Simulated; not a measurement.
**Ge₂ (singlet): PBE, BLYP, r2SCAN, B97M-V, PBE0, B3LYP, wB97M-V, B2PLYP over vertical spin and charge gaps, def2-QZVPP**

How well do these functionals follow the top wave-function level for Ge₂ (singlet) over vertical spin and charge gaps?

The runs use an electronic-structure code, Gaussian basis; def2-QZVPP, all electrons in the functionals, frozen cores in the correlation of double hybrids and RPA.

Plan: PBE, BLYP, r2SCAN, B97M-V, PBE0, B3LYP, wB97M-V, B2PLYP, at charge 0, singlet; charge 0, triplet; charge 1, doublet.

6 further runs of the same task are left out: 6 set aside as unsound or not needed.

**1. The geometry**

The geometry is a PBE0/def2-TZVP stationary point (not a proven minimum). No spin-orbit coupling is included. The filled d shell of Ge may be among the frozen orbitals whatever the setting's name suggests.

2 atoms, charge 0, spin multiplicity 1.

Atoms are counted from 1 here; the program's logs count them from 0.

Bond lengths: Ge1–Ge2 2.409 Å.

As a file:

```xyz
2

Ge    0.0000    0.0000    0.0000
Ge    0.0000    0.0000    2.4095
```

No dispersion term is added; B97M-V, wB97M-V hold VV10 nonlocal correlation. B3LYP takes the VWN-RPA correlation.

The geometry shown and the zero of energy belong to the point charge 0, singlet. The yardstick, RCCSD(T), and other wave-function levels (R restricted, U unrestricted, valence and pair active spaces) come from earlier runs.

**2. PBE, charge 0, singlet**

Input file in.yaml:

```yaml
crystal:
  periodic: [false, false, false]
  atoms:
    - {symbol: Ge, position_ang: [0.000000, 0.000000, 0.000000]}
    - {symbol: Ge, position_ang: [0.000000, 0.000000, 2.409455]}
basis:
  gaussian: {orbitals: "def2-QZVPP.json"}
magnetization: {spin_polarized: true, initial_magnetization: 0}
hamiltonian: {xc: {name: PBE}}
output: {orbitals: {seedname: orbitals}}
```

Run with:

```console
$ dft run in.yaml --threads 1 --pin off --events-out ev --progress --plain --max-ram 2393MiB
```

Output:

```text
Functional definition: PBE
  name "PBE"
  cite "Perdew, Burke & Ernzerhof, Phys. Rev. Lett. 77, 3865 (1996) doi:10.1103/PhysRevLett.77.3865"
  parent pbe
  parameter kappa = 0.804
  parameter beta = 0.06672455060314922
  exchange = pbe_x(kappa = kappa, mu = beta*pi^2/3)
  correlation = pbe_c(beta = beta)
1002 factors; their error is unknown
mean field evaluation 1: about -113018.8624 eV, gradient 1.7e1 eV
mean field evaluation 2: about -113018.8886 eV, gradient 2.0e1 eV
mean field evaluation 4: about -113019.4244 eV, gradient 3.9e0 eV
mean field evaluation 8: about -113019.4462 eV, gradient 3.0e0 eV
mean field evaluation 16: about -113019.4688 eV, gradient 1.7e-5 eV
mean field evaluation 32: about -113020.0515 eV, gradient 2.9e-5 eV
mean field evaluation 64: about -113019.9563 eV, gradient 3.5e0 eV
mean field evaluation 96: about -113020.0515 eV, gradient 1.2e-6 eV
mean field evaluation 128: about -113019.8832 eV, gradient 1.1e-1 eV
mean field evaluation 160: about -113017.5090 eV, gradient 4.4e0 eV
mean field -113020.05151594 eV, -4153.4102854686 hartree, gradient 1.1e-6 eV, S^2 1.005336; 15 other end points of the search recorded, 0 dependent functions left out
reference -113020.05154395 eV, -4153.4102864977 hartree; 32, 32 occupied and 146, 146 virtual orbitals, 1002 factors
Total energy: -113020.05154395 eV, -4153.4102864977 hartree
```

Run time: 60 s. Hardware: 1 thread of Arm Neoverse V1, shared host; peak memory 0.44 GiB.

From the report: ⟨S²⟩ of the determinant 1.005 (pure singlet: 0.00). The determinant of PBE (⟨S²⟩ 1.01) is far from a pure spin state, so its energy mixes those of several spin states; that is harmless only where they are near-degenerate.

**3. PBE, charge 0, triplet**

in.yaml, as its differences from that of step 2:

```diff
@@ -7,3 +7,3 @@
   gaussian: {orbitals: "def2-QZVPP.json"}
-magnetization: {spin_polarized: true, initial_magnetization: 0}
+magnetization: {spin_polarized: true, initial_magnetization: 2}
 hamiltonian: {xc: {name: PBE}}
```

The command is unchanged.

Output:

```text
Functional definition: PBE
  name "PBE"
  cite "Perdew, Burke & Ernzerhof, Phys. Rev. Lett. 77, 3865 (1996) doi:10.1103/PhysRevLett.77.3865"
  parent pbe
  parameter kappa = 0.804
  parameter beta = 0.06672455060314922
  exchange = pbe_x(kappa = kappa, mu = beta*pi^2/3)
  correlation = pbe_c(beta = beta)
1002 factors; their error is unknown
mean field evaluation 1: about -113019.6397 eV, gradient 1.7e1 eV
mean field evaluation 2: about -113019.7926 eV, gradient 1.9e1 eV
mean field evaluation 4: about -113020.2520 eV, gradient 7.1e-1 eV
mean field evaluation 8: about -113020.2347 eV, gradient 1.4e-1 eV
mean field evaluation 16: about -113020.2347 eV, gradient 2.4e-5 eV
mean field evaluation 32: about -113017.5805 eV, gradient 4.4e0 eV
mean field evaluation 64: about -113017.4193 eV, gradient 5.2e0 eV
mean field -113020.23474903 eV, -4153.4170191604 hartree, gradient 1.6e-6 eV, S^2 2.003496; 5 other end points of the search recorded, 0 dependent functions left out
reference -113020.23477884 eV, -4153.4170202557 hartree; 33, 31 occupied and 145, 147 virtual orbitals, 1002 factors
Total energy: -113020.23477884 eV, -4153.4170202557 hartree
```

It took 17 s on 1 thread of Arm Neoverse V1, shared host; peak memory 0.4 GiB.

From the report: ⟨S²⟩ of the determinant 2.003 (pure triplet: 2.00).

From charge 0, singlet: -0.183 eV.

**4. PBE, charge 1, doublet**

in.yaml, as its differences from that of step 3:

```diff
@@ -7,3 +7,4 @@
   gaussian: {orbitals: "def2-QZVPP.json"}
-magnetization: {spin_polarized: true, initial_magnetization: 2}
+total_charge: 1
+magnetization: {spin_polarized: true, initial_magnetization: 1}
 hamiltonian: {xc: {name: PBE}}
```

The command is unchanged.

Output (excerpt; [...] marks lines left out):

```text
Functional definition: PBE
  name "PBE"
  cite "Perdew, Burke & Ernzerhof, Phys. Rev. Lett. 77, 3865 (1996) doi:10.1103/PhysRevLett.77.3865"
  parent pbe
[...]
1002 factors; their error is unknown
[...]
mean field -113012.36530070 eV, -4153.1278222684 hartree, gradient 4.3e-6 eV, S^2 1.697632; 21 other end points of the search recorded, 0 dependent functions left out
reference -113012.36533668 eV, -4153.1278235905 hartree; 32, 31 occupied and 146, 147 virtual orbitals, 1002 factors
Total energy: -113012.36533668 eV, -4153.1278235905 hartree
```

Wall time 58 s (1 thread of Arm Neoverse V1, shared host); peak memory 0.45 GiB.

From the report: ⟨S²⟩ of the determinant 1.698 (pure doublet: 0.75). The determinant of PBE (⟨S²⟩ 1.70) is far from a pure spin state, so its energy mixes those of several spin states; that is harmless only where they are near-degenerate.

From charge 0, singlet: +7.686 eV.

**5. BLYP, charge 0, singlet**

Input file in.yaml:

```yaml
crystal:
  periodic: [false, false, false]
  atoms:
    - {symbol: Ge, position_ang: [0.000000, 0.000000, 0.000000]}
    - {symbol: Ge, position_ang: [0.000000, 0.000000, 2.409455]}
basis:
  gaussian: {orbitals: "def2-QZVPP.json"}
magnetization: {spin_polarized: true, initial_magnetization: 0}
hamiltonian: {xc: {name: BLYP}}
```

Launched as before.

Output (excerpt; [...] marks lines left out):

```text
Functional definition: BLYP
  name "BLYP"
  cite "Becke, Phys. Rev. A 38, 3098 (1988) doi:10.1103/PhysRevA.38.3098"
  cite "Lee, Yang & Parr, Phys. Rev. B 37, 785 (1988) doi:10.1103/PhysRevB.37.785"
[...]
1002 factors; their error is unknown
[...]
mean field -113040.72929386 eV, -4154.1701797912 hartree, gradient 7.4e-7 eV, S^2 1.003405; 17 other end points of the search recorded, 0 dependent functions left out
reference -113040.72951891 eV, -4154.1701880616 hartree; 32, 32 occupied and 146, 146 virtual orbitals, 1002 factors
Total energy: -113040.72951891 eV, -4154.1701880616 hartree
```

Wall time 62 s (1 thread of Arm Neoverse V1, shared host); peak memory 0.44 GiB.

From the report: ⟨S²⟩ of the determinant 1.003 (pure singlet: 0.00). The determinant of BLYP (⟨S²⟩ 1.00) is far from a pure spin state, so its energy mixes those of several spin states; that is harmless only where they are near-degenerate.

**6. BLYP, charge 0, triplet**

in.yaml, as its differences from that of step 5:

```diff
@@ -7,3 +7,3 @@
   gaussian: {orbitals: "def2-QZVPP.json"}
-magnetization: {spin_polarized: true, initial_magnetization: 0}
+magnetization: {spin_polarized: true, initial_magnetization: 2}
 hamiltonian: {xc: {name: BLYP}}
```

The command is unchanged.

Output (excerpt; [...] marks lines left out):

```text
Functional definition: BLYP
  name "BLYP"
  cite "Becke, Phys. Rev. A 38, 3098 (1988) doi:10.1103/PhysRevA.38.3098"
  cite "Lee, Yang & Parr, Phys. Rev. B 37, 785 (1988) doi:10.1103/PhysRevB.37.785"
[...]
1002 factors; their error is unknown
[...]
mean field -113040.84918313 eV, -4154.1745856403 hartree, gradient 1.5e-6 eV, S^2 2.002095; 5 other end points of the search recorded, 0 dependent functions left out
reference -113040.84941053 eV, -4154.1745939974 hartree; 33, 31 occupied and 145, 147 virtual orbitals, 1002 factors
Total energy: -113040.84941053 eV, -4154.1745939974 hartree
```

Wall time 23 s (1 thread of Arm Neoverse V1, shared host); peak memory 0.43 GiB.

From the report: ⟨S²⟩ of the determinant 2.002 (pure triplet: 2.00).

From charge 0, singlet: -0.120 eV.

**7. BLYP, charge 1, doublet**

in.yaml, as its differences from that of step 6:

```diff
@@ -7,3 +7,4 @@
   gaussian: {orbitals: "def2-QZVPP.json"}
-magnetization: {spin_polarized: true, initial_magnetization: 2}
+total_charge: 1
+magnetization: {spin_polarized: true, initial_magnetization: 1}
 hamiltonian: {xc: {name: BLYP}}
```

Same command.

Output (excerpt; [...] marks lines left out):

```text
Functional definition: BLYP
  name "BLYP"
  cite "Becke, Phys. Rev. A 38, 3098 (1988) doi:10.1103/PhysRevA.38.3098"
  cite "Lee, Yang & Parr, Phys. Rev. B 37, 785 (1988) doi:10.1103/PhysRevB.37.785"
[...]
1002 factors; their error is unknown
[...]
mean field -113033.16257061 eV, -4153.8921078404 hartree, gradient 5.4e-6 eV, S^2 1.683095; 21 other end points of the search recorded, 0 dependent functions left out
reference -113033.16281692 eV, -4153.8921168921 hartree; 32, 31 occupied and 146, 147 virtual orbitals, 1002 factors
Total energy: -113033.16281692 eV, -4153.8921168921 hartree
```

Wall time 60 s (1 thread of Arm Neoverse V1, shared host); peak memory 0.44 GiB.

From the report: ⟨S²⟩ of the determinant 1.683 (pure doublet: 0.75). The determinant of BLYP (⟨S²⟩ 1.68) is far from a pure spin state, so its energy mixes those of several spin states; that is harmless only where they are near-degenerate.

From charge 0, singlet: +7.567 eV.

**8. r2SCAN, charge 0, singlet**

Input file in.yaml:

```yaml
crystal:
  periodic: [false, false, false]
  atoms:
    - {symbol: Ge, position_ang: [0.000000, 0.000000, 0.000000]}
    - {symbol: Ge, position_ang: [0.000000, 0.000000, 2.409455]}
basis:
  gaussian: {orbitals: "def2-QZVPP.json"}
magnetization: {spin_polarized: true, initial_magnetization: 0}
hamiltonian: {xc: {name: r2SCAN}}
```

Launched as before.

Output (excerpt; [...] marks lines left out):

```text
Functional definition: r2SCAN
  name "r2SCAN"
  cite "Furness, Kaplan, Ning, Perdew & Sun, J. Phys. Chem. Lett. 11, 8208 (2020) doi:10.1021/acs.jpclett.0c02405"
  cite "Furness, Kaplan, Ning, Perdew & Sun, J. Phys. Chem. Lett. 11, 9248 (2020) doi:10.1021/acs.jpclett.0c03077"
  parent r2scan
[...]
1002 factors; their error is unknown
[...]
mean field -113036.27723227 eV, -4154.0065695455 hartree, gradient 2.2e-6 eV, S^2 1.012722; 13 other end points of the search recorded, 0 dependent functions left out
reference -113036.27724634 eV, -4154.0065700626 hartree; 32, 32 occupied and 146, 146 virtual orbitals, 1002 factors
Total energy: -113036.27724634 eV, -4154.0065700626 hartree
```

Run time: 1.9 min. Hardware: 1 thread of Arm Neoverse V1, shared host; peak memory 0.5 GiB.

From the report: ⟨S²⟩ of the determinant 1.013 (pure singlet: 0.00). The determinant of r2SCAN (⟨S²⟩ 1.01) is far from a pure spin state, so its energy mixes those of several spin states; that is harmless only where they are near-degenerate.

**9. r2SCAN, charge 0, triplet**

in.yaml, as its differences from that of step 8:

```diff
@@ -7,3 +7,3 @@
   gaussian: {orbitals: "def2-QZVPP.json"}
-magnetization: {spin_polarized: true, initial_magnetization: 0}
+magnetization: {spin_polarized: true, initial_magnetization: 2}
 hamiltonian: {xc: {name: r2SCAN}}
```

Launched as before.

Output (excerpt; [...] marks lines left out):

```text
Functional definition: r2SCAN
  name "r2SCAN"
  cite "Furness, Kaplan, Ning, Perdew & Sun, J. Phys. Chem. Lett. 11, 8208 (2020) doi:10.1021/acs.jpclett.0c02405"
  cite "Furness, Kaplan, Ning, Perdew & Sun, J. Phys. Chem. Lett. 11, 9248 (2020) doi:10.1021/acs.jpclett.0c03077"
  parent r2scan
[...]
1002 factors; their error is unknown
[...]
mean field -113036.39818543 eV, -4154.0110144920 hartree, gradient 3.1e-6 eV, S^2 2.007878; 5 other end points of the search recorded, 0 dependent functions left out
reference -113036.39819948 eV, -4154.0110150083 hartree; 33, 31 occupied and 145, 147 virtual orbitals, 1002 factors
Total energy: -113036.39819948 eV, -4154.0110150083 hartree
```

Run time: 49 s. Hardware: 1 thread of Arm Neoverse V1, shared host; peak memory 0.44 GiB.

From the report: ⟨S²⟩ of the determinant 2.008 (pure triplet: 2.00).

From charge 0, singlet: -0.121 eV.

**10. r2SCAN, charge 1, doublet**

in.yaml, as its differences from that of step 9:

```diff
@@ -7,3 +7,4 @@
   gaussian: {orbitals: "def2-QZVPP.json"}
-magnetization: {spin_polarized: true, initial_magnetization: 2}
+total_charge: 1
+magnetization: {spin_polarized: true, initial_magnetization: 1}
 hamiltonian: {xc: {name: r2SCAN}}
```

Same command.

Output (excerpt; [...] marks lines left out):

```text
Functional definition: r2SCAN
  name "r2SCAN"
  cite "Furness, Kaplan, Ning, Perdew & Sun, J. Phys. Chem. Lett. 11, 8208 (2020) doi:10.1021/acs.jpclett.0c02405"
  cite "Furness, Kaplan, Ning, Perdew & Sun, J. Phys. Chem. Lett. 11, 9248 (2020) doi:10.1021/acs.jpclett.0c03077"
  parent r2scan
[...]
1002 factors; their error is unknown
[...]
mean field -113028.56325109 eV, -4153.7230859659 hartree, gradient 1.8e-6 eV, S^2 1.747537; 19 other end points of the search recorded, 0 dependent functions left out
reference -113028.56326780 eV, -4153.7230865797 hartree; 32, 31 occupied and 146, 147 virtual orbitals, 1002 factors
Total energy: -113028.56326780 eV, -4153.7230865797 hartree
```

Wall time 2 min (1 thread of Arm Neoverse V1, shared host); peak memory 0.5 GiB.

From the report: ⟨S²⟩ of the determinant 1.748 (pure doublet: 0.75). The determinant of r2SCAN (⟨S²⟩ 1.75) is far from a pure spin state, so its energy mixes those of several spin states; that is harmless only where they are near-degenerate.

From charge 0, singlet: +7.714 eV.

**11. B97M-V, charge 0, singlet**

Input file in.yaml:

```yaml
crystal:
  periodic: [false, false, false]
  atoms:
    - {symbol: Ge, position_ang: [0.000000, 0.000000, 0.000000]}
    - {symbol: Ge, position_ang: [0.000000, 0.000000, 2.409455]}
basis:
  gaussian: {orbitals: "def2-QZVPP.json"}
magnetization: {spin_polarized: true, initial_magnetization: 0}
hamiltonian: {xc: {name: B97M-V}}
```

Launched as before.

Output (excerpt; [...] marks lines left out):

```text
Functional definition: B97M-V
  name "B97M-V"
  cite "Mardirossian & Head-Gordon, J. Chem. Phys. 142, 074111 (2015) doi:10.1063/1.4907719"
  cite "Becke, J. Chem. Phys. 107, 8554 (1997) doi:10.1063/1.475007"
  cite "Vydrov & Van Voorhis, J. Chem. Phys. 133, 244103 (2010) doi:10.1063/1.3521275"
  # Of w^i u^j: cxij and so on, Table III.
[...]
  gx(w, u) = cx00 + cx01*u + cx02*u^2 + (cx10 + cx11*u)*w
  gss(w, u) = css00 + css02*u^2 + css10*w + (css32*w^3 + css42*w^4)*u^2
  gos(w, u) = cos00 + cos01*u + cos03*u^3 + cos10*w + cos32*w^3*u^2
[...]
      + integral(e_c_pw_mod_opposite_spin*gos(b97_w_opposite, b97_u_opposite)) + vv10(b, c)
1002 factors; their error is unknown
[...]
mean field -113015.20243019 eV, -4153.2320848538 hartree, gradient 1.3e-6 eV, S^2 1.006462; 17 other end points of the search recorded, 0 dependent functions left out
reference -113015.20247223 eV, -4153.2320863988 hartree; 32, 32 occupied and 146, 146 virtual orbitals, 1002 factors
Total energy: -113015.20247223 eV, -4153.2320863988 hartree
```

Run time: 3.3 min. Hardware: 1 thread of Arm Neoverse V1, shared host; peak memory 0.56 GiB.

From the report: ⟨S²⟩ of the determinant 1.006 (pure singlet: 0.00). The determinant of B97M-V (⟨S²⟩ 1.01) is far from a pure spin state, so its energy mixes those of several spin states; that is harmless only where they are near-degenerate.

**12. B97M-V, charge 0, triplet**

in.yaml, as its differences from that of step 11:

```diff
@@ -7,3 +7,3 @@
   gaussian: {orbitals: "def2-QZVPP.json"}
-magnetization: {spin_polarized: true, initial_magnetization: 0}
+magnetization: {spin_polarized: true, initial_magnetization: 2}
 hamiltonian: {xc: {name: B97M-V}}
```

Launched as before.

Output (excerpt; [...] marks lines left out):

```text
Functional definition: B97M-V
  name "B97M-V"
  cite "Mardirossian & Head-Gordon, J. Chem. Phys. 142, 074111 (2015) doi:10.1063/1.4907719"
  cite "Becke, J. Chem. Phys. 107, 8554 (1997) doi:10.1063/1.475007"
  cite "Vydrov & Van Voorhis, J. Chem. Phys. 133, 244103 (2010) doi:10.1063/1.3521275"
  # Of w^i u^j: cxij and so on, Table III.
[...]
  gx(w, u) = cx00 + cx01*u + cx02*u^2 + (cx10 + cx11*u)*w
  gss(w, u) = css00 + css02*u^2 + css10*w + (css32*w^3 + css42*w^4)*u^2
  gos(w, u) = cos00 + cos01*u + cos03*u^3 + cos10*w + cos32*w^3*u^2
[...]
      + integral(e_c_pw_mod_opposite_spin*gos(b97_w_opposite, b97_u_opposite)) + vv10(b, c)
1002 factors; their error is unknown
[...]
mean field -113015.39456629 eV, -4153.2391457255 hartree, gradient 8.6e-6 eV, S^2 2.005561; 5 other end points of the search recorded, 0 dependent functions left out
reference -113015.39461018 eV, -4153.2391473382 hartree; 33, 31 occupied and 145, 147 virtual orbitals, 1002 factors
Total energy: -113015.39461018 eV, -4153.2391473382 hartree
```

Wall time 83 s (1 thread of Arm Neoverse V1, shared host); peak memory 0.55 GiB.

From the report: ⟨S²⟩ of the determinant 2.006 (pure triplet: 2.00).

From charge 0, singlet: -0.192 eV.

**13. B97M-V, charge 1, doublet**

in.yaml, as its differences from that of step 12:

```diff
@@ -7,3 +7,4 @@
   gaussian: {orbitals: "def2-QZVPP.json"}
-magnetization: {spin_polarized: true, initial_magnetization: 2}
+total_charge: 1
+magnetization: {spin_polarized: true, initial_magnetization: 1}
 hamiltonian: {xc: {name: B97M-V}}
```

The command is unchanged.

Output (excerpt; [...] marks lines left out):

```text
Functional definition: B97M-V
  name "B97M-V"
  cite "Mardirossian & Head-Gordon, J. Chem. Phys. 142, 074111 (2015) doi:10.1063/1.4907719"
  cite "Becke, J. Chem. Phys. 107, 8554 (1997) doi:10.1063/1.475007"
  cite "Vydrov & Van Voorhis, J. Chem. Phys. 133, 244103 (2010) doi:10.1063/1.3521275"
  # Of w^i u^j: cxij and so on, Table III.
[...]
  gx(w, u) = cx00 + cx01*u + cx02*u^2 + (cx10 + cx11*u)*w
  gss(w, u) = css00 + css02*u^2 + css10*w + (css32*w^3 + css42*w^4)*u^2
  gos(w, u) = cos00 + cos01*u + cos03*u^3 + cos10*w + cos32*w^3*u^2
[...]
      + integral(e_c_pw_mod_opposite_spin*gos(b97_w_opposite, b97_u_opposite)) + vv10(b, c)
1002 factors; their error is unknown
[...]
mean field -113007.57118307 eV, -4152.9516416950 hartree, gradient 4.3e-6 eV, S^2 1.663723; 22 other end points of the search recorded, 0 dependent functions left out
reference -113007.57123479 eV, -4152.9516435956 hartree; 32, 31 occupied and 146, 147 virtual orbitals, 1002 factors
Total energy: -113007.57123479 eV, -4152.9516435956 hartree
```

Wall time 3.7 min (1 thread of Arm Neoverse V1, shared host); peak memory 0.57 GiB.

From the report: ⟨S²⟩ of the determinant 1.664 (pure doublet: 0.75). The determinant of B97M-V (⟨S²⟩ 1.66) is far from a pure spin state, so its energy mixes those of several spin states; that is harmless only where they are near-degenerate.

From charge 0, singlet: +7.631 eV.

**14. PBE0, charge 0, singlet**

Input file in.yaml:

```yaml
crystal:
  periodic: [false, false, false]
  atoms:
    - {symbol: Ge, position_ang: [0.000000, 0.000000, 0.000000]}
    - {symbol: Ge, position_ang: [0.000000, 0.000000, 2.409455]}
basis:
  gaussian: {orbitals: "def2-QZVPP.json"}
magnetization: {spin_polarized: true, initial_magnetization: 0}
hamiltonian: {xc: {name: PBE0}}
output: {orbitals: {seedname: orbitals}}
```

Launched as before.

Output (excerpt; [...] marks lines left out):

```text
Functional definition: PBE0
  name "PBE0"
  cite "Adamo & Barone, J. Chem. Phys. 110, 6158 (1999) doi:10.1063/1.478522"
  cite "Perdew, Burke & Ernzerhof, Phys. Rev. Lett. 77, 3865 (1996) doi:10.1103/PhysRevLett.77.3865"
  parent pbe
[...]
1096 factors; their error is unknown
[...]
mean field -113022.55510619 eV, -4153.5022907132 hartree, gradient 3.4e-6 eV, S^2 1.007249; 11 other end points of the search recorded, 0 dependent functions left out
reference -113022.55512733 eV, -4153.5022914898 hartree; 32, 32 occupied and 146, 146 virtual orbitals, 1096 factors
Total energy: -113022.55512733 eV, -4153.5022914898 hartree
```

Wall time 1.7 min (1 thread of Arm Neoverse V1, shared host); peak memory 0.74 GiB.

From the report: ⟨S²⟩ of the determinant 1.007 (pure singlet: 0.00). The determinant of PBE0 (⟨S²⟩ 1.01) is far from a pure spin state, so its energy mixes those of several spin states; that is harmless only where they are near-degenerate.

**15. PBE0, charge 0, triplet**

in.yaml, as its differences from that of step 14:

```diff
@@ -7,3 +7,3 @@
   gaussian: {orbitals: "def2-QZVPP.json"}
-magnetization: {spin_polarized: true, initial_magnetization: 0}
+magnetization: {spin_polarized: true, initial_magnetization: 2}
 hamiltonian: {xc: {name: PBE0}}
```

Same command.

Output:

```text
Functional definition: PBE0
  name "PBE0"
  cite "Adamo & Barone, J. Chem. Phys. 110, 6158 (1999) doi:10.1063/1.478522"
  cite "Perdew, Burke & Ernzerhof, Phys. Rev. Lett. 77, 3865 (1996) doi:10.1103/PhysRevLett.77.3865"
  parent pbe
  parameter a = 0.25
  parameter kappa = 0.804
  parameter beta = 0.06672455060314922
  exchange = (1 - a)*pbe_x(kappa = kappa, mu = beta*pi^2/3) + a*exact_x
  correlation = pbe_c(beta = beta)
1096 factors; their error is unknown
mean field evaluation 1: about -113022.1803 eV, gradient 1.0e1 eV
mean field evaluation 2: about -113022.3704 eV, gradient 8.1e0 eV
mean field evaluation 4: about -113022.4622 eV, gradient 4.9e-1 eV
mean field evaluation 8: about -113022.7468 eV, gradient 4.0e-1 eV
mean field evaluation 16: about -113022.7468 eV, gradient 9.2e-6 eV
mean field -113022.74679261 eV, -4153.5093350593 hartree, gradient 6.1e-6 eV, S^2 2.004556; 2 other end points of the search recorded, 0 dependent functions left out
reference -113022.74681511 eV, -4153.5093358861 hartree; 33, 31 occupied and 145, 147 virtual orbitals, 1096 factors
Total energy: -113022.74681511 eV, -4153.5093358861 hartree
```

Run time: 18 s. Hardware: 1 thread of Arm Neoverse V1, shared host; peak memory 0.53 GiB.

From the report: ⟨S²⟩ of the determinant 2.005 (pure triplet: 2.00).

From charge 0, singlet: -0.192 eV.

(Continued in part 2 of 2.)
